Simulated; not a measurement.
# In2Se3: convergence and cost

This session on In2Se3 sets out to relax the cell with several choices of functional, then relax the cell with several choices of dispersion correction.

Method: DFT r2SCAN, scalar-relativistic, plane waves, PAW for the base; runs at other levels say so in their headings and inputs.

2 further runs of the same task are left out: 1 that didn't finish, 1 set aside as unsound or not needed.

## 1. The structure to begin with

It takes space group P-1 (No. 2, triclinic). The conventional cell has a = 3.975 Å, b = 3.976 Å, c = 9.864 Å, α = 89.81°, β = 89.90°, γ = 60.03°. Around In (site symmetry 1) lie 6 Se at 2.65 to 2.96 Å. Se (site symmetry -1) has 6 In at 2.96 Å in its first shell of neighbours. Se (site symmetry 1) is surrounded by 3 In at 2.65 Å.

Cell or atoms stand a little off a more symmetric structure (P-3m1 at a tolerance of 0.3 Å), so results at this geometry aren't those of that ideal crystal.

Structure file:

```xyz
5
Lattice="3.9754 0.0000 0.0000 1.9861 3.4440 0.0000 0.0164 0.0283 9.8641" Properties=species:S:1:pos:R:3 pbc="T T T"
In    2.0014    1.1738    7.9936
In    3.9765    2.2985    1.8705
Se    0.0000    0.0000    0.0000
Se    1.9886    1.1498    3.1926
Se    3.9893    2.3226    6.6715
```

The structure comes from the Materials Project (structure only); it is used as listed.

## 2. The base input

File input.yaml:

```yaml
crystal:
  lattice:
    - [3.9754087609, 0.0, 0.0]
    - [1.986098734, 3.4440312671, 0.0]
    - [0.0164400351, 0.028333768, 9.864078364]
  atoms:
    - { symbol: In, position: [0.33315194, 0.33416877, 0.8103707] }
    - { symbol: In, position: [0.66684806, 0.66583123, 0.1896293] }
    - { symbol: Se, position: [0.0, 0.0, 0.0] }
    - { symbol: Se, position: [0.3334388, 0.33118431, 0.32365472] }
    - { symbol: Se, position: [0.6665612, 0.66881569, 0.67634528] }
basis:
  ecutwfc: 500
kpoints:
  mp_grid: { grid: [10, 10, 4] }
hamiltonian:
  xc: r2scan
scf:
  occupations: { method: gaussian, width: 0.02 }
output:
  forces: true
  stress: true
  eigenvalues: true
  populations: true
  write_density: true
  write_potential: true
  elf: true
  volumetric_format: npy
```


## 3. Relaxation, functional: LDA

Changes to input.yaml since step 2:

```diff
@@ -12,3 +12,3 @@
 basis:
-  ecutwfc: 500
+  ecutwfc: 420
 kpoints:
@@ -16,3 +16,3 @@
 hamiltonian:
-  xc: r2scan
+  xc: lda
 scf:
@@ -23,6 +23,6 @@
   eigenvalues: true
-  populations: true
-  write_density: true
-  write_potential: true
-  elf: true
-  volumetric_format: npy
+relax:
+  adjacent_minimum: "off"
+  f_tol: 0.01
+  max_steps: 60
+  cell: { stress_tol: 0.05 }
```

The run is started by

```sh
dft run input.yaml --threads 1 --pin off --max-ram 2560MiB --backend cpu --events-out ev --progress --plain --runs-dir out
```

Log:

```text
Warning: RAYON_NUM_THREADS=1 ignored (pool sized by the plan → 1); use --threads N
Engine: dft, x86_64-unknown-linux-gnu
Pseudopotentials: kind: paw
Pseudopotential: In, paw, valence charge 13, recommended cutoff 420 eV (normal), In.paw
Pseudopotential: Se, paw, valence charge 16, recommended cutoff 420 eV (normal), Se.paw
Functional definition: SPW92
  exchange = slater_x
  correlation = pw_c
Crystal: 5 atoms, lattice volume = 135.053 Å³
Basis set: ecut = 420 eV, 2667 PW (Γ)
Bands: 45, of which v1, the nominal top of the filled ones, is band 37 counted from 1 (36 counted from 0)
Symmetry: 2 space group operations
Space group: P-1 (ITA 2), of the structure as read, at distance tolerance 5.1e-5 Å
k-points: 204 of 400
Non-local potential: In, projectors of the file, l = 0: 2, l = 1: 2, l = 2: 2, l = 3: 2
Non-local potential: Se, projectors of the file, l = 0: 2, l = 1: 2, l = 2: 3, l = 3: 1
PAW form: soft (Blöchl's): semilocal exchange-correlation on the pseudo side does not see the compensation charge
PAW frozen core: In, regenerated for the run's functional, and the local potential with it (the file was generated under x = pbe(κ = 0.804, μ = 0.2195149727645171), c = pbe(β = 0.06672455060314922))
PAW frozen core: Se, regenerated for the run's functional, and the local potential with it (the file was generated under x = pbe(κ = 0.804, μ = 0.2195149727645171), c = pbe(β = 0.06672455060314922))
PAW one-centre angular grid: In, 590 points (default); XC on 64 Gauss nodes
PAW one-centre angular grid: Se, 590 points (default); XC on 64 Gauss nodes
Initial density: superposition of atomic densities (neutral atoms: chi_scale 0, normalization atom), corrected by the library's trained network
Initial wavefunctions: pseudopotential atomic-orbital guess
Functional: x = slater, c = lda
SCF iter   1: F=—  HF=-27066.361262 eV  |F-HF|=—  |Δ(HF+E_count)|=         —  Δρ=6.84e-3  dr2=4.20e-2  ethr=1.77e-3  ⟨swp⟩=6.4  Hψ=37070  notcnv=0  defer=6
preconditioner: auto → Resta (q_TF=auto, 2.468 Å⁻¹)  ε∞=3.4  [insulator: Δε(μ)=0.083 eV  Ē_g=13.762 eV  σ=0.020 eV  W_gap=1.00  n_scr=36 (ndim 8)  ℏωp=21.2 eV  f_vac=0.115  D(μ)=0.02/eV (n_scr^D=0)  ε∞_Penn≈3.4]
SCF iter   2: F=—  HF=-27066.348573 eV  |F-HF|=—  |Δ(HF+E_count)|=   1.27e-2  Δρ=3.01e-3  dr2=7.99e-3  ethr=5.67e-5  ⟨swp⟩=2.1  Hψ=16342  notcnv=0  defer=567
SCF iter   3: F=—  HF=-27066.346409 eV  |F-HF|=—  |Δ(HF+E_count)|=   2.16e-3  Δρ=6.47e-4  dr2=4.64e-4  ethr=1.08e-5  ⟨swp⟩=2.0  Hψ=14166  notcnv=0  defer=567
SCF iter   4: F=—  HF=-27066.346377 eV  |F-HF|=—  |Δ(HF+E_count)|=   3.17e-5  Δρ=1.68e-4  dr2=1.73e-4  ethr=6.27e-7  ⟨swp⟩=2.0  Hψ=10548  notcnv=0  defer=567
SCF iter   5: F=—  HF=-27066.346353 eV  |F-HF|=—  |Δ(HF+E_count)|=   2.41e-5  Δρ=5.74e-5  dr2=5.34e-6  ethr=2.34e-7  ⟨swp⟩=2.1  Hψ=10115  notcnv=0  defer=567
SCF iter   6: F=—  HF=-27066.346352 eV  |F-HF|=—  |Δ(HF+E_count)|=   5.05e-7  Δρ=1.71e-5  dr2=4.85e-7  ethr=7.22e-9  ⟨swp⟩=2.0  Hψ=16161  notcnv=0  defer=567
SCF iter   7: F=-27066.346353 eV  HF=-27066.346353 eV  |F-HF|=3.37e-8  |Δ(HF+E_count)|=   1.07e-7  Δρ=5.55e-6  dr2=7.02e-8  ethr=1.35e-10  ⟨swp⟩=9.2  Hψ=43212  notcnv=0
SCF 1 converged in 7 iterations: F = -27066.346353 eV  dr2 = 7.02e-8
relax step   1: F+E_penalty+E_count = -27066.34635254 eV  Δ(F+E_penalty+E_count) = +0.000e0 eV  max|allowed force component| = 1.523e-1 eV/Å  Δτ_max = 0.0000 Å  P = -2.730 GPa  Ω = 135.053 Å³  (7 SCF iters, dr2 threshold 1.00e-7 eV, accepted)
Crystal: 5 atoms, lattice volume = 122.205 Å³
Basis set: ecut = 420 eV, 2387 PW (Γ)
Initial density: handed on by an earlier stage of this run
Initial wavefunctions: those handed on with the density
iter 1 solved again at ethr=1.17e-4 eV; its pass at ethr=3.10e-3 eV (dr2=8.64e-2 eV) is discarded
SCF iter   1: F=—  HF=-27066.414124 eV  |F-HF|=—  |Δ(HF+E_count)|=         —  Δρ=5.84e-3  dr2=8.54e-2  ethr=1.17e-4  ⟨swp⟩=2.4  Hψ=43234  notcnv=0
preconditioner: auto → LDOS  [insulator: Δε(μ)=0.181 eV  Ē_g=14.195 eV  σ=0.020 eV  W_gap=0.69  n_scr=36 (ndim 8)  ℏωp=22.3 eV  f_vac=0.065  D(μ)=1.57/eV (n_scr^D=4)  ε∞_Penn≈3.5  β→1.0]
SCF iter   2: F=—  HF=-27066.419685 eV  |F-HF|=—  |Δ(HF+E_count)|=   5.56e-3  Δρ=5.09e-3  dr2=1.31e-1  ethr=1.15e-4  ⟨swp⟩=3.5  Hψ=19241  notcnv=0  defer=3
SCF iter   3: F=—  HF=-27066.389747 eV  |F-HF|=—  |Δ(HF+E_count)|=   2.99e-2  Δρ=5.43e-4  dr2=2.92e-4  ethr=1.15e-4  ⟨swp⟩=3.1  Hψ=13741  notcnv=0  defer=3
SCF iter   4: F=—  HF=-27066.389712 eV  |F-HF|=—  |Δ(HF+E_count)|=   3.56e-5  Δρ=2.13e-4  dr2=7.59e-5  ethr=3.95e-7  ⟨swp⟩=2.0  Hψ=18167  notcnv=0  defer=10
SCF iter   5: F=—  HF=-27066.389685 eV  |F-HF|=—  |Δ(HF+E_count)|=   2.65e-5  Δρ=3.53e-5  dr2=1.63e-6  ethr=1.03e-7  ⟨swp⟩=2.0  Hψ=16701  notcnv=0  defer=10
SCF iter   6: F=-27066.389685 eV  HF=-27066.389685 eV  |F-HF|=1.09e-7  |Δ(HF+E_count)|=   8.24e-8  Δρ=1.02e-5  dr2=1.20e-7  ethr=6.76e-10  ⟨swp⟩=6.7  Hψ=41359  notcnv=0
SCF 2 converged in 6 iterations: F = -27066.389685 eV  dr2 = 1.20e-7
relax step   2: F+E_penalty+E_count = -27066.38968505 eV  Δ(F+E_penalty+E_count) = -4.333e-2 eV  max|allowed force component| = 1.914e-1 eV/Å  Δτ_max = 0.0778 Å  P = +2.172 GPa  Ω = 122.205 Å³  energy of the carried Pulay correction = +2.530e-3 eV  (6 SCF iters, dr2 threshold 5.00e-7 eV, accepted)
Crystal: 5 atoms, lattice volume = 124.384 Å³
Basis set: ecut = 420 eV, 2487 PW (Γ)
iter 1 solved again at ethr=2.69e-5 eV; its pass at ethr=3.10e-3 eV (dr2=1.99e-2 eV) is discarded
SCF iter   1: F=—  HF=-27066.434987 eV  |F-HF|=—  |Δ(HF+E_count)|=         —  Δρ=4.69e-3  dr2=2.00e-2  ethr=2.69e-5  ⟨swp⟩=3.0  Hψ=44610  notcnv=0
preconditioner: auto → LDOS  [insulator: Δε(μ)=0.158 eV  Ē_g=13.985 eV  σ=0.020 eV  W_gap=0.52  n_scr=36 (ndim 8)  ℏωp=22.1 eV  f_vac=0.056  D(μ)=1.12/eV (n_scr^D=2)  ε∞_Penn≈3.5  β→1.0]
SCF iter   2: F=—  HF=-27066.434161 eV  |F-HF|=—  |Δ(HF+E_count)|=   8.26e-4  Δρ=2.90e-3  dr2=1.81e-2  ethr=2.69e-5  ⟨swp⟩=3.6  Hψ=17234  notcnv=0  defer=4
SCF iter   3: F=—  HF=-27066.428690 eV  |F-HF|=—  |Δ(HF+E_count)|=   5.47e-3  Δρ=4.63e-4  dr2=6.44e-4  ethr=2.44e-5  ⟨swp⟩=3.1  Hψ=16686  notcnv=0  defer=8
SCF iter   4: F=—  HF=-27066.428562 eV  |F-HF|=—  |Δ(HF+E_count)|=   1.28e-4  Δρ=1.15e-4  dr2=2.30e-5  ethr=8.70e-7  ⟨swp⟩=2.0  Hψ=16412  notcnv=0  defer=8
SCF iter   5: F=—  HF=-27066.428556 eV  |F-HF|=—  |Δ(HF+E_count)|=   5.26e-6  Δρ=3.62e-5  dr2=1.30e-6  ethr=3.11e-8  ⟨swp⟩=2.0  Hψ=16719  notcnv=0  defer=8
SCF iter   6: F=-27066.428557 eV  HF=-27066.428557 eV  |F-HF|=3.71e-8  |Δ(HF+E_count)|=   3.69e-7  Δρ=8.81e-6  dr2=8.02e-8  ethr=6.76e-10  ⟨swp⟩=6.1  Hψ=36661  notcnv=0
SCF 3 converged in 6 iterations: F = -27066.428557 eV  dr2 = 8.02e-8
relax step   3: F+E_penalty+E_count = -27066.42855670 eV  Δ(F+E_penalty+E_count) = -3.887e-2 eV  max|allowed force component| = 1.910e-2 eV/Å  Δτ_max = 0.0556 Å  P = -0.106 GPa  Ω = 124.384 Å³  energy of the carried Pulay correction = +2.083e-3 eV  (6 SCF iters, dr2 threshold 5.00e-7 eV, accepted)
[... 10 lines left out ...]
relax step   4: F+E_penalty+E_count = -27066.43544242 eV  Δ(F+E_penalty+E_count) = -6.886e-3 eV  max|allowed force component| = 3.184e-2 eV/Å  Δτ_max = 0.0299 Å  P = -0.123 GPa  Ω = 123.290 Å³  energy of the carried Pulay correction = +2.306e-3 eV  (5 SCF iters, dr2 threshold 5.00e-7 eV, accepted)
[... 10 lines left out ...]
relax step   5: F+E_penalty+E_count = -27066.43654071 eV  Δ(F+E_penalty+E_count) = -1.098e-3 eV  max|allowed force component| = 9.229e-3 eV/Å  Δτ_max = 0.0200 Å  P = -0.007 GPa  Ω = 122.513 Å³  energy of the carried Pulay correction = +2.466e-3 eV  (5 SCF iters, dr2 threshold 1.35e-7 eV, accepted)
[... 11 lines left out ...]
relax step   6: F+E_penalty+E_count = -27066.43662114 eV  Δ(F+E_penalty+E_count) = -8.043e-5 eV  max|allowed force component| = 4.857e-3 eV/Å  Δτ_max = 0.0049 Å  P = +0.005 GPa  Ω = 122.353 Å³  energy of the carried Pulay correction = +2.499e-3 eV  (7 SCF iters, accepted)
Initial wavefunctions: pseudopotential atomic-orbital guess (no wavefunctions were taken with the density)
iter 1 solved again at ethr=4.95e-8 eV; its pass at ethr=3.10e-3 eV (dr2=3.66e-5 eV) is discarded
SCF iter   1: F=—  HF=-27066.434376 eV  |F-HF|=—  |Δ(HF+E_count)|=         —  Δρ=1.04e-4  dr2=2.00e-6  ethr=4.95e-8  ⟨swp⟩=3.2  Hψ=60354  notcnv=0
preconditioner: auto → LDOS  [insulator: Δε(μ)=0.048 eV  Ē_g=13.999 eV  σ=0.020 eV  W_gap=0.62  n_scr=36 (ndim 8)  ℏωp=22.3 eV  f_vac=0.042  D(μ)=1.26/eV (n_scr^D=4)  ε∞_Penn≈3.5  β→1.0]
SCF iter   2: F=—  HF=-27066.434378 eV  |F-HF|=—  |Δ(HF+E_count)|=   1.25e-6  Δρ=3.13e-5  dr2=8.65e-7  ethr=2.71e-9  ⟨swp⟩=2.0  Hψ=16734  notcnv=0
SCF iter   3: F=—  HF=-27066.434376 eV  |F-HF|=—  |Δ(HF+E_count)|=   1.35e-6  Δρ=8.88e-6  dr2=6.19e-8  ethr=1.17e-9  ⟨swp⟩=2.0  Hψ=16734  notcnv=0
SCF iter   4: F=—  HF=-27066.434376 eV  |F-HF|=—  |Δ(HF+E_count)|=   5.25e-8  Δρ=1.24e-6  dr2=9.60e-10  ethr=8.36e-11  ⟨swp⟩=2.0  Hψ=16734  notcnv=0
SCF iter   5: F=—  HF=-27066.434376 eV  |F-HF|=—  |Δ(HF+E_count)|=  7.13e-10  Δρ=2.18e-7  dr2=7.14e-11  ethr=1.30e-12  ⟨swp⟩=2.0  Hψ=16734  notcnv=0
SCF iter   6: F=-27066.434376 eV  HF=-27066.434376 eV  |F-HF|=3.64e-12  |Δ(HF+E_count)|=  2.18e-11  Δρ=5.60e-8  dr2=2.45e-12  ethr=1.00e-12  ⟨swp⟩=4.3  Hψ=32730  notcnv=0
SCF 7 converged in 6 iterations: F = -27066.434376 eV  dr2 = 2.45e-12
relax step   7: F+E_penalty+E_count = -27066.43437629 eV  Δ(F+E_penalty+E_count) = +2.245e-3 eV  max|allowed force component| = 5.335e-3 eV/Å  Δτ_max = 0.0000 Å  P = +0.001 GPa  Ω = 122.353 Å³  stress off target by 1.83e-2 GPa  SCF on the basis re-selected at this cell (its energy is not comparable with the rows above)  (6 SCF iters)
basis re-selected at this cell: Δ(F+E_penalty+E_count) = +2.245e-3 eV, ΔP = -0.004 GPa vs the last step (what re-selecting the basis moved, of the pressure what is left beyond the Pulay correction that the steps carried, after the strain that the cell walked since its last selection, with what the two solves' SCF thresholds leave and, on support functions, any second-order correction that the steps lacked; it is no measure of the basis error at this ecutwfc). The dense FFT grid was sized anew with the basis: this SCF ran on 27×27×64 points, the steps before it on 27×27×72, so part of this shift can come from that change (see relax.cell in the input reference). This SCF's stress stands 1.83e-2 GPa from its target on what of the cell is left free (relax.cell.stress_tol is 5.00e-2 GPa) and its largest allowed force component is 5.34e-3 eV/Å (relax.f_tol is 1.00e-2 eV/Å): within both
SCF converged after 6 iterations
Free energy (F): -27066.434376 eV
Harris-Foulkes:  -27066.434376 eV  (|F-HF|=3.64e-12)
Internal energy: -27066.434124 eV  (E = F + TS)
E sigma→0 (E₀):  -27066.434250 eV
Entropy (-TS):   -0.000252 eV (-0.050 meV/atom)
Fermi energy:    8.391170 eV
--- Per-component energies (eV) ---
  E_band       = -1195.341954
  E_kinetic    = 848.135758
  E_local      = -9671.631091  (includes V_loc(G=0)·N_el)
  E_nonlocal   = -1025.205070
  E_hartree    = 4561.244970
  E_xc         = -737.918823
  E_vxc        = -498.033619  (∫ρ·V_xc dr)
  E_paw        = -13515.017459  (= ΣΔE_a)
  E_vpaw       = 28.903915  (= ΣTr[D̂ρ^β])
  E_aug_tail   = -0.001770  (compensation charges beyond the density's cutoff)
  E_ewald      = -7533.261798
  E_core_change = 7.221160  (= ΣΔE_core)
  E_smearing   = -0.000252  (= −TS)
  E_closure    = -0.000000  (closes the sum)
  Σ components = -27066.434376   (vs F -27066.434376, Δ=0.00e0)
--- Forces (eV/Å), atoms counted from 1 ---
  atom   1  In     0.00015226     0.00015512     0.00533528
  atom   2  In    -0.00015226    -0.00015512    -0.00533528
  atom   3  Se     0.00000000     0.00000000     0.00000000
  atom   4  Se     0.00031476     0.00050879     0.00337682
  atom   5  Se    -0.00031476    -0.00050879    -0.00337682
  max |Σ_I F_I| component: 0.00e0 eV/Å
--- Stress (GPa, compression-positive) ---
        0.011002       0.000494      -0.001594
        0.000494       0.010073      -0.002352
       -0.001594      -0.002352      -0.018037
  P = ⅓ Tr σ = 0.0010 GPa (0.010 kbar)
--- Band table (eV; the first three rows and the last of 204) ---
  k-point 0: bands = ["-38.8450", "-38.8450", "-38.8341", "-38.8340", "-38.8284", "-38.5920", "-38.5920", "-38.5919", "-38.5919", "-38.5716", "-38.5715", "-38.5712", "-38.5711", "-38.5631", "-38.5631", "-5.7749", "-5.7748", "-5.7589", "-5.7589", "-5.7493", "-5.7481", "-5.6517", "-5.6517", "-5.6379", "-5.6379", "-5.2690", "-4.3685", "-4.1405", "2.8564", "4.3140", "7.5650", "7.5657", "7.7696", "7.7741", "8.1250", "8.1273", "8.2132", "9.0429", "11.3252", "11.3544", "13.2507", "13.2525", "13.8382", "14.3724", "14.3729"]
  k-point 1: bands = ["-38.8450", "-38.8450", "-38.8341", "-38.8340", "-38.8284", "-38.5920", "-38.5920", "-38.5919", "-38.5919", "-38.5716", "-38.5715", "-38.5712", "-38.5711", "-38.5631", "-38.5631", "-5.7751", "-5.7750", "-5.7587", "-5.7587", "-5.7503", "-5.7471", "-5.6517", "-5.6517", "-5.6379", "-5.6379", "-5.2223", "-4.5805", "-3.9600", "2.6269", "4.7740", "7.4162", "7.5349", "7.5364", "7.8347", "7.8382", "8.0895", "8.0914", "9.8074", "11.2062", "11.2875", "13.1792", "13.1797", "13.9593", "14.5199", "14.5206"]
  k-point 2: bands = ["-38.8450", "-38.8450", "-38.8341", "-38.8340", "-38.8284", "-38.5920", "-38.5920", "-38.5919", "-38.5919", "-38.5716", "-38.5715", "-38.5712", "-38.5711", "-38.5631", "-38.5631", "-5.7753", "-5.7752", "-5.7585", "-5.7584", "-5.7509", "-5.7467", "-5.6518", "-5.6517", "-5.6379", "-5.6379", "-5.1571", "-4.7352", "-3.8551", "2.4551", "5.3214", "6.7429", "7.5127", "7.5147", "7.9158", "7.9192", "8.0294", "8.0316", "10.5618", "10.8124", "11.2339", "13.1184", "13.1188", "14.1211", "14.6629", "14.6644"]
  k-point 203: bands = ["-38.8450", "-38.8446", "-38.8341", "-38.8341", "-38.8282", "-38.5919", "-38.5919", "-38.5915", "-38.5915", "-38.5716", "-38.5715", "-38.5713", "-38.5711", "-38.5629", "-38.5629", "-6.2522", "-6.1083", "-5.7522", "-5.7251", "-5.7175", "-5.6910", "-5.6348", "-5.6117", "-5.5883", "-5.5831", "-4.0277", "-3.2179", "-3.0298", "1.9858", "3.1220", "3.9247", "5.6172", "5.6741", "5.9932", "6.5942", "7.9942", "8.1869", "8.8173", "10.4801", "11.6201", "13.7010", "13.8305", "14.1393", "14.4395", "16.2905"]
--- Relaxed structure (6 steps of the walk, 6 accepted, 1 SCFs on fresh bases) ---
  F+E_penalty+E_count = -27066.43437629 eV   max|allowed force component| = 5.335e-3 eV/Å   (the final SCF, on the basis selected at the relaxed cell)
  cell:  # Å, volume = 122.3531 Å³
    - [3.914921346278476, 0.0007647674815571847, -0.0023876815739650625]
    - [1.9565420012081762, 3.3911520902614893, -0.004881000557570415]
    - [0.010270851978461651, 0.01733556783205907, 9.217059759140188]
  atoms:
    - { symbol: In, position: [0.3333437239980017, 0.3337905057372613, 0.8018681916805687] }
    - { symbol: In, position: [0.6666562760019981, 0.6662094942627386, 0.19813180831943142] }
    - { symbol: Se, position: [0.0, 0.0, 0.0] }
    - { symbol: Se, position: [0.333301926457347, 0.3325170923486973, 0.3426664012927778] }
    - { symbol: Se, position: [0.666698073542653, 0.6674829076513028, 0.6573335987072223] }
```

It took 14 min on 1 thread of Intel Xeon at 2.50GHz (Skylake/Cascade Lake), shared host; peak memory 1 GiB.

Step by step:

```csv
step,energy from step 1 (eV/cell),largest force component (eV/Å),pressure (GPa),volume (Å³)
1,0.0000,0.1523,-2.73,135.05
2,-0.0433,0.1914,2.17,122.20
3,-0.0822,0.0191,-0.11,124.38
4,-0.0891,0.0318,-0.12,123.29
5,-0.0902,0.0092,-0.01,122.51
6,-0.0903,0.0049,0.01,122.35
7,-0.0880,0.0053,0.00,122.35
```

Step 1 is the start. Step 7 repeats the geometry before it on a plane-wave basis chosen anew for that cell, so its energy need not be comparable with the rows above.

|  | before | after | change |
| --- | --- | --- | --- |
| a (Å) | 3.975 | 3.915 | -1.5 % |
| b (Å) | 3.976 | 3.915 | -1.5 % |
| c (Å) | 9.864 | 9.217 | -6.6 % |
| α (°) | 89.81 | 89.95 | +0.2 % |
| β (°) | 89.90 | 89.97 | +0.1 % |
| γ (°) | 60.03 | 60.01 | 0.0 % |
| volume (Å³/atom) | 27.01 | 24.47 | -9.4 % |
| shortest distance (Å) | 2.649 | 2.624 | -0.9 % |
| space group (0.01 Å) | P-1 | C2/m | changed |

Forces and stress were held to the start's 2 operations: a distortion of lower symmetry was not tested.

Result: -5413.2869 eV/atom at zero smearing, volume 24.47 Å³/atom and no gap on the mesh.

[end of part 1 of 2]
